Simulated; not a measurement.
# C₂H₈NO₂Sc: a spread of methods and bases

How do the results and run time of C₂H₈NO₂Sc respond when the settings are drawn wide?

The runs use an electronic-structure code, Gaussian basis; the settings change from run to run.

## 1. The molecule

The geometry comes from an earlier relaxation with PBE0-D4 in a triple-zeta def2 set; it is a stationary point, not always the lowest conformer.

SMILES `C[N](C)[Sc]([OH])[OH]`, 14 atoms, charge 0, spin multiplicity 1.

Atoms are counted from 1 here; the program's logs count them from 0.

Bond lengths: C1–N2 1.442 Å, C1–H7 1.094 Å, C1–H8 1.102 Å, C1–H9 1.102 Å, N2–C3 1.442 Å, N2–Sc4 1.985 Å, C3–H10 1.094 Å, C3–H11 1.102 Å, C3–H12 1.102 Å, Sc4–O5 1.881 Å, Sc4–O6 1.881 Å, O5–H13 0.952 Å, O6–H14 0.952 Å. Angles: N2–C1–H7 110.8°, N2–C1–H8 111.9°, N2–C1–H9 111.9°, H7–C1–H8 107.6°, H7–C1–H9 107.6°, H8–C1–H9 106.7°, C1–N2–C3 111.6°, C1–N2–Sc4 124.2°, C3–N2–Sc4 124.2°, N2–C3–H10 110.8°, N2–C3–H11 111.9°, N2–C3–H12 111.9°, H10–C3–H11 107.6°, H10–C3–H12 107.6°, H11–C3–H12 106.7°, N2–Sc4–O5 115.7°, N2–Sc4–O6 115.7°, O5–Sc4–O6 128.6° and more.

Geometry (Å):

```xyz
14
charge 0, multiplicity 1
C    -0.55924   -1.44887    0.80050
N     0.18593   -0.33781    0.26336
C     1.57615   -0.39942    0.63984
Sc   -0.60429    1.09851   -0.85595
O     0.58859    2.43449   -1.42946
O    -2.44618    0.94223   -1.20190
H    -1.61135   -1.38950    0.50748
H    -0.16798   -2.41571    0.44559
H    -0.52034   -1.47561    1.90123
H     2.12907    0.44872    0.22600
H     2.05909   -1.32123    0.27808
H     1.70657   -0.38112    1.73369
H     1.01063    3.19421   -1.81776
H    -3.34663    1.05109   -1.49069
```

## 2. B97/def2-TZVP

Options: multiplicity 3, atoms shaken by 0.15 Å, high accuracy.

Input file in.yaml:

```yaml
crystal:
  periodic: [false, false, false]
  atoms:
    - {symbol: C, position_ang: [-0.476820, -1.651562, 0.707841]}
    - {symbol: N, position_ang: [0.035781, -0.322267, 0.507235]}
    - {symbol: C, position_ang: [1.888692, -0.339576, 0.768735]}
    - {symbol: Sc, position_ang: [-0.735811, 1.016920, -0.600715]}
    - {symbol: O, position_ang: [0.393616, 2.596623, -1.595485]}
    - {symbol: O, position_ang: [-2.497317, 1.035477, -1.231187]}
    - {symbol: H, position_ang: [-1.530881, -1.208057, 0.496289]}
    - {symbol: H, position_ang: [-0.131242, -2.521418, 0.127321]}
    - {symbol: H, position_ang: [-0.770091, -1.605330, 1.636537]}
    - {symbol: H, position_ang: [2.416751, 0.468526, 0.194398]}
    - {symbol: H, position_ang: [1.776098, -1.266003, 0.053186]}
    - {symbol: H, position_ang: [1.600579, -0.475546, 1.735416]}
    - {symbol: H, position_ang: [1.128066, 3.268373, -1.891630]}
    - {symbol: H, position_ang: [-3.518108, 0.792793, -1.672887]}
basis:
  gaussian: {orbitals: def2-TZVP}
magnetization: {spin_polarized: true, initial_magnetization: 2}
hamiltonian: {xc: {name: B97}}
accuracy: high
output: {forces: true}
```

Started as:

```console
dft run in.yaml --threads 4 --pin off --events-out ev --progress --plain --max-ram 11315MiB
```

Log, shortened:

```text
Functional definition: B97
  name "B97"
  cite "Becke, J. Chem. Phys. 107, 8554 (1997) doi:10.1063/1.475007"
[...]
      + integral(e_c_pw_opposite_spin*poly(b97_u_opposite, cos0, cos1, cos2))
4726 factors; integrals over basis functions are off by at most 1.4e-7 eV
[...]
mean field -28482.03185256 eV, -1046.6953647670 hartree, gradient 7.2e-8 eV, S^2 2.009744; 10 other end points of the search recorded, 0 dependent functions left out
[...]
reference -28482.03185807 eV, -1046.6953649693 hartree; 33, 31 occupied and 215, 217 virtual orbitals, 4726 factors
Total energy: -28482.03185807 eV, -1046.6953649693 hartree
Atom 0 at    -0.476820    -1.651562     0.707841 Å, force    -1.720480     3.106900    -5.186079 eV/Å
Atom 1 at     0.035781    -0.322267     0.507235 Å, force     4.768875    -2.529425     2.367920 eV/Å
Atom 2 at     1.888692    -0.339576     0.768735 Å, force    -2.963479    -1.596219    -6.648697 eV/Å
Atom 3 at    -0.735811     1.016920    -0.600715 Å, force    -0.110905     5.720124    -3.997137 eV/Å
Atom 4 at     0.393616     2.596623    -1.595485 Å, force     1.442518     0.529637     0.120455 eV/Å
Atom 5 at    -2.497317     1.035477    -1.231187 Å, force    -5.375025    -1.661531    -1.979523 eV/Å
Atom 6 at    -1.530881    -1.208057     0.496289 Å, force     0.277712    -2.291908    -1.089456 eV/Å
Atom 7 at    -0.131242    -2.521418     0.127321 Å, force    -0.004302     0.332421     0.634376 eV/Å
Atom 8 at    -0.770091    -1.605330     1.636537 Å, force    -0.487558    -1.369918     6.200957 eV/Å
Atom 9 at     2.416751     0.468526     0.194398 Å, force    -0.677607    -0.376440     1.434029 eV/Å
Atom 10 at     1.776098    -1.266003     0.053186 Å, force     1.544612     1.246487     1.821629 eV/Å
Atom 11 at     1.600579    -0.475546     1.735416 Å, force     0.677111    -0.085657     3.067483 eV/Å
Atom 12 at     1.128066     3.268373    -1.891630 Å, force    -2.389443    -2.247777     1.074383 eV/Å
Atom 13 at    -3.518108     0.792793    -1.672887 Å, force     5.017972     1.223304     2.179659 eV/Å
Dipole moment:     0.391097    -1.128831     0.710807 e Å
```

Run time: 4.8 min. Hardware: 4 threads of Arm Neoverse V1, shared host; peak memory 3.1 GiB.

Largest force 7.452 eV/Å, dipole 6.68 D, ⟨S²⟩ 2.010.

## 3. r2SCAN/pcseg-2

Options: charge +1, multiplicity 2.

Input file in.yaml:

```yaml
crystal:
  periodic: [false, false, false]
  atoms:
    - {symbol: C, position_ang: [-0.559241, -1.448867, 0.800501]}
    - {symbol: N, position_ang: [0.185931, -0.337808, 0.263360]}
    - {symbol: C, position_ang: [1.576151, -0.399419, 0.639845]}
    - {symbol: Sc, position_ang: [-0.604291, 1.098512, -0.855951]}
    - {symbol: O, position_ang: [0.588593, 2.434490, -1.429458]}
    - {symbol: O, position_ang: [-2.446179, 0.942231, -1.201897]}
    - {symbol: H, position_ang: [-1.611350, -1.389499, 0.507478]}
    - {symbol: H, position_ang: [-0.167976, -2.415706, 0.445587]}
    - {symbol: H, position_ang: [-0.520336, -1.475614, 1.901230]}
    - {symbol: H, position_ang: [2.129068, 0.448716, 0.226000]}
    - {symbol: H, position_ang: [2.059090, -1.321225, 0.278079]}
    - {symbol: H, position_ang: [1.706567, -0.381125, 1.733688]}
    - {symbol: H, position_ang: [1.010626, 3.194214, -1.817764]}
    - {symbol: H, position_ang: [-3.346632, 1.051089, -1.490688]}
basis:
  gaussian: {orbitals: pcseg-2}
total_charge: 1
magnetization: {spin_polarized: true, initial_magnetization: 1}
hamiltonian: {xc: {name: r2SCAN}}
output: {forces: true}
```

The command is unchanged.

Log, shortened:

```text
Functional definition: r2SCAN
  name "r2SCAN"
  cite "Furness, Kaplan, Ning, Perdew & Sun, J. Phys. Chem. Lett. 11, 8208 (2020) doi:10.1021/acs.jpclett.0c02405"
  cite "Furness, Kaplan, Ning, Perdew & Sun, J. Phys. Chem. Lett. 11, 9248 (2020) doi:10.1021/acs.jpclett.0c03077"
  parent r2scan
[...]
1621 factors; their error is unknown
[...]
mean field -28483.57974320 eV, -1046.7522486987 hartree, gradient 4.9e-5 eV, S^2 0.756663; 4 other end points of the search recorded, 0 dependent functions left out
[...]
reference -28483.57976122 eV, -1046.7522493609 hartree; 32, 31 occupied and 286, 287 virtual orbitals, 1621 factors
Total energy: -28483.57976122 eV, -1046.7522493609 hartree
Atom 0 at    -0.559241    -1.448867     0.800501 Å, force    -0.920329    -0.147226    -0.127236 eV/Å
Atom 1 at     0.185931    -0.337808     0.263360 Å, force     1.664250    -3.025318     2.357115 eV/Å
[...]
Atom 4 at     0.588593     2.434490    -1.429458 Å, force    -0.630113    -1.113028     0.566022 eV/Å
Atom 5 at    -2.446179     0.942231    -1.201897 Å, force     1.325764    -0.151414     0.419453 eV/Å
Atom 6 at    -1.611350    -1.389499     0.507478 Å, force     0.113873     0.044339    -0.001194 eV/Å
Atom 7 at    -0.167976    -2.415706     0.445587 Å, force     0.168618     0.218790     0.052554 eV/Å
Atom 8 at    -0.520336    -1.475614     1.901230 Å, force     0.218804     0.084691    -0.154955 eV/Å
Atom 9 at     2.129068     0.448716     0.226000 Å, force    -0.103731    -0.062621     0.015270 eV/Å
Atom 10 at     2.059090    -1.321225     0.278079 Å, force    -0.267797     0.004340     0.085492 eV/Å
Atom 11 at     1.706567    -0.381125     1.733688 Å, force    -0.217564    -0.129723    -0.122142 eV/Å
Atom 12 at     1.010626     3.194214    -1.817764 Å, force     0.067741     0.245526    -0.142150 eV/Å
Atom 13 at    -3.346632     1.051089    -1.490688 Å, force    -0.251653     0.088582    -0.118277 eV/Å
Dipole moment:     0.308308    -0.560780     0.436954 e Å
```

Run time: 29 s. Hardware: 4 threads of Arm Neoverse V1, shared host; peak memory 0.82 GiB.

Largest force 4.582 eV/Å, ⟨S²⟩ 0.757.

## 4. B2GP-PLYP/def2-TZVPD

Changes to in.yaml since step 3:

```diff
@@ -18,6 +18,4 @@
 basis:
-  gaussian: {orbitals: pcseg-2}
-total_charge: 1
-magnetization: {spin_polarized: true, initial_magnetization: 1}
-hamiltonian: {xc: {name: r2SCAN}}
+  gaussian: {orbitals: def2-TZVPD}
+hamiltonian: {xc: {name: B2GP-PLYP}}
 output: {forces: true}
```

The command is unchanged.

Log, shortened:

```text
Functional definition: B2GP-PLYP
  name "B2GP-PLYP"
  cite "Karton, Tarnopolsky, Lamère, Schatz & Martin, J. Phys. Chem. A 112, 12868 (2008) doi:10.1021/jp801805p"
  cite "Becke, Phys. Rev. A 38, 3098 (1988) doi:10.1103/PhysRevA.38.3098"
  cite "Lee, Yang & Parr, Phys. Rev. B 37, 785 (1988) doi:10.1103/PhysRevB.37.785"
[...]
2262 factors; integrals over basis functions are off by at most 9.7e-4 eV
[...]
mean field -28467.38372713 eV, -1046.1570560863 hartree, gradient 4.1e-6 eV, S^2 0.000000; 0 other end points of the search recorded, 0 dependent functions left out
10 core orbitals not correlated: weight in the atoms' cores, before any rotation towards them, 1.000 or more for the frozen orbitals, at most 0.000 for the correlated occupied ones
reference -28467.38389305 eV, -1046.1570621837 hartree; 22, 22 occupied and 279, 279 virtual orbitals, 2262 factors
[...]
Atom 4 at     0.588593     2.434490    -1.429458 Å, force     0.122099     0.148007    -0.066019 eV/Å
Atom 5 at    -2.446179     0.942231    -1.201897 Å, force    -0.198283    -0.009611    -0.041820 eV/Å
Atom 6 at    -1.611350    -1.389499     0.507478 Å, force     0.109091    -0.009386     0.032417 eV/Å
Atom 7 at    -0.167976    -2.415706     0.445587 Å, force    -0.034311     0.110201     0.031758 eV/Å
Atom 8 at    -0.520336    -1.475614     1.901230 Å, force     0.002088     0.012821    -0.119050 eV/Å
Atom 9 at     2.129068     0.448716     0.226000 Å, force    -0.054449    -0.089805     0.044763 eV/Å
Atom 10 at     2.059090    -1.321225     0.278079 Å, force    -0.062237     0.096521     0.033894 eV/Å
Atom 11 at     1.706567    -0.381125     1.733688 Å, force    -0.025764    -0.000919    -0.116997 eV/Å
Atom 12 at     1.010626     3.194214    -1.817764 Å, force     0.053402     0.071054    -0.032951 eV/Å
Atom 13 at    -3.346632     1.051089    -1.490688 Å, force    -0.092226    -0.000427    -0.022094 eV/Å
Dipole moment:    -0.080945     0.146745    -0.114395 e Å
```

Wall time 46 s (4 threads of Arm Neoverse V1, shared host); peak memory 1.4 GiB.

Largest force 0.400 eV/Å, dipole 0.97 D.

## 5. wB97X-V/def2-TZVP

This run has charge -1, multiplicity 2, finite nuclei.

Changes to in.yaml since step 4:

```diff
@@ -18,4 +18,5 @@
 basis:
-  gaussian: {orbitals: def2-TZVPD}
-hamiltonian: {xc: {name: B2GP-PLYP}}
-output: {forces: true}
+  gaussian: {orbitals: def2-TZVP, nuclear_model: gaussian}
+total_charge: -1
+magnetization: {spin_polarized: true, initial_magnetization: 1}
+hamiltonian: {xc: {name: wB97X-V}}
```

The command is unchanged.

Log, shortened:

```text
Functional definition: wB97X-V
  name "wB97X-V"
  cite "Mardirossian & Head-Gordon, Phys. Chem. Chem. Phys. 16, 9904 (2014) doi:10.1039/C3CP54374A"
  cite "Becke, J. Chem. Phys. 107, 8554 (1997) doi:10.1063/1.475007"
  cite "Vydrov & Van Voorhis, J. Chem. Phys. 133, 244103 (2010) doi:10.1063/1.3521275"
[...]
      + integral(e_c_pw_opposite_spin*poly(b97_u_opposite, cos0, cos1)) + vv10(b, c)
1700 factors; their error is unknown
427 factors; integrals over basis functions are off by at most 8.2e-6 eV
[...]
mean field -28490.02461530 eV, -1046.9890933798 hartree, gradient 3.0e-5 eV, S^2 0.750979; 0 other end points of the search recorded, 0 dependent functions left out
reference -28490.02461686 eV, -1046.9890934375 hartree; 33, 32 occupied and 215, 216 virtual orbitals, 1700 factors
Total energy: -28490.02461686 eV, -1046.9890934375 hartree
```

Run time: 30 s. Hardware: 4 threads of Arm Neoverse V1, shared host; peak memory 1.4 GiB.

⟨S²⟩ 0.751.

(Part 1 of 2 ends here.)
